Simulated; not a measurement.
# YCo3B2 (P6/mmm): comparison of functionals at one structure from a Python script

How far apart do the functionals lie for YCo3B2 (P6/mmm) at one structure? A script is to give a comparison of functionals at one structure; the system is YCo3B2 (P6/mmm).

Program: an electronic-structure code through its Python package. The levels of theory stand in the script. These are calculated values, not measurements.

## Step 1: The structure

It takes space group P6/mmm (No. 191, hexagonal). The conventional cell has a = 5.033 Å, b = 5.033 Å, c = 3.038 Å, α = 90.00°, β = 90.00°, γ = 120.00°. Y (site symmetry 6/mmm) has 6 B at 2.91 Å and 12 Co at 2.94 Å and 2 Y at 3.04 Å in its first shell of neighbours. Co (site symmetry mmm) is surrounded by 4 B at 2.10 Å. B (site symmetry -6m2) has 6 Co at 2.10 Å and 3 Y at 2.91 Å in its first shell of neighbours.

The script holds or builds the structure itself.

## Step 2: The code

Input file xc_yco3b2.py:

```python
# -*- coding: utf-8 -*-
"""Functional comparison for YCo3B2 (totals differ with the potentials too)."""

import warnings

import dft as az
from ase import Atoms
import pandas as pd

config = {
    "mesh": (6, 6, 8),
    "occupations": "fermi_dirac",
}


def main():
    warnings.simplefilter("ignore", az.DeckWarning)

    atoms = Atoms(
        ["Y", "Co", "Co", "Co", "B", "B"],
        scaled_positions=[
            (0.0, 0.0, 0.0),
            (0.5, 0.0, 0.5),
            (0.5, 0.5, 0.5),
            (0.0, 0.5, 0.5),
            (1 / 3, 2 / 3, 0.0),
            (2 / 3, 1 / 3, 0.0),
        ],
        cell=[
            (5.033, 0.0, 0.0),
            (-2.5165, 4.358706, 0.0),
            (0.0, 0.0, 3.038),
        ],
        pbc=True,
    )
    atoms.set_initial_magnetic_moments([0.0, 2.5, 2.5, 2.5, 0.0, 0.0])
    structure = az.Crystal.from_ase(atoms)

    job = (
        structure.calculation()
        .kpoints(*config["mesh"])
        .occupations(config["occupations"])
        .spin(az.SpinTreatment.COLLINEAR)
        .stress()
    )

    rows = []
    for value in ["pbesol", "lda", "blyp"]:
        rep = job.functional(value).run(threads=1, pin="off").report
        rows.append((value, rep["free_energy_ev"] / len(rep["lattice"]["sites"]), rep["n_iterations"], sum(rep["stress_gpa"][i][i] for i in range(3)) / 3, rep["magnetization_mub"], rep["n_kpoints"]))

    table = pd.DataFrame(rows, columns=["functional", "F/atom (eV)", "iterations", "P (GPa)", "moment (muB)", "k-points"])
    print(table.round(5).to_string(index=False))


if __name__ == "__main__":
    main()
```

## Step 3: The calls as engine input

The engine receives this input (first run):

```yaml
crystal:
  lattice:
    - [5.033, 0.0, 0.0]
    - [-2.5165, 4.358706, 0.0]
    - [0.0, 0.0, 3.038]
  atoms:
    - { symbol: "Y", position: [0.0, 0.0, 0.0], spin: 0.0 }
    - { symbol: Co, position: [0.5, 0.0, 0.5], spin: 2.5 }
    - { symbol: Co, position: [0.5, 0.5, 0.5], spin: 2.5 }
    - { symbol: Co, position: [0.0, 0.5, 0.5], spin: 2.5 }
    - { symbol: B, position: [0.3333333333333333, 0.6666666666666666, 0.0], spin: 0.0 }
    - { symbol: B, position: [0.6666666666666666, 0.3333333333333333, 0.0], spin: 0.0 }
kpoints:
  mp_grid:
    grid: [6, 6, 8]
hamiltonian:
  xc: pbesol
magnetization:
  spin_polarized: true
scf:
  occupations:
    method: fermi_dirac
output:
  stress: true
```

## Step 4: Running it

Command:

```
python xc_yco3b2.py
```

Log:

```text
RunWarning: the starting moments were not kept: the SCF closed with an absolute magnetisation of 1.8e-6 μB, where they sum to 7.5 μB in size (3 sites). That is at most 0.1 of that sum. Measured as dr2_m measures the in/out step, that magnetisation stands 1.0e-12 eV from none, at or under the dr2_threshold of 1.0e-7 [...]
functional  F/atom (eV)  iterations   P (GPa)  moment (muB)  k-points
    pbesol  -3230.44505          14 -10.64235           0.0        35
       lda  -3206.13315          13 -16.26686          -0.0        35
      blyp  -3263.20308          14   3.62316          -0.0        35
```

(Warnings from the package without file and line, shortened, repeats left out.)

It took 57 s on 1 thread of Arm Neoverse V2, shared host; peak memory 0.64 GiB.

## Step 5: Inputs of later runs

The engine's inputs for the other runs:

Run 2, against run 1:

```diff
@@ -17 +17 @@
-  xc: pbesol
+  xc: lda
```

Run 3, against run 1:

```diff
@@ -17 +17 @@
-  xc: pbesol
+  xc: blyp
```

## Step 6: The engine's runs

From the records of these 3 runs:

| run | functional | energy (eV/atom) | pressure (GPa) | SCF cycles | CPU time (s) |
| --- | --- | --- | --- | --- | --- |
| 1 | pbesol | -3230.4451 | -10.64 | 14 | 19 |
| 2 | lda | -3206.1332 | -16.27 | 13 | 18 |
| 3 | blyp | -3263.2031 | 3.62 | 14 | 19 |

Energies are free energies F = E - TS of the smeared occupations. Totals under unlike functionals or potentials can't be compared directly.

## Step 7: What came out

```
             quantity                          value
        runs compared                              3
pressure at this cell  -16.3 (lda) to 3.6 GPa (blyp)
```

What this shows: From lowest to highest: LDA (-16.3 GPa), PBEsol (-10.6 GPa) and BLYP (3.6 GPa). At a fixed cell a lower pressure usually means a smaller equilibrium volume, so LDA prefers the smallest cell and BLYP the largest. Notes:
- The SCF didn't keep the moments it started from (some shrank, vanished or turned); what is printed is the state reached.
- The mesh is modest for a metal, so energies can be off by several to tens of meV an atom and pressures by half a GPa or more; differences at equal mesh fare better.
- The overall sign of a collinear moment is arbitrary, and semilocal functionals can give small moments to compounds that are paramagnetic.
- Pressure is positive in compression.
- Total energies of different functionals can't be compared; pressures, moments and gaps at this one structure can.
- The script silences the warnings on its input, which a real study should read. The starting moments were not kept in at least one run, so it stands on a weaker or other magnetic state than the one typed.
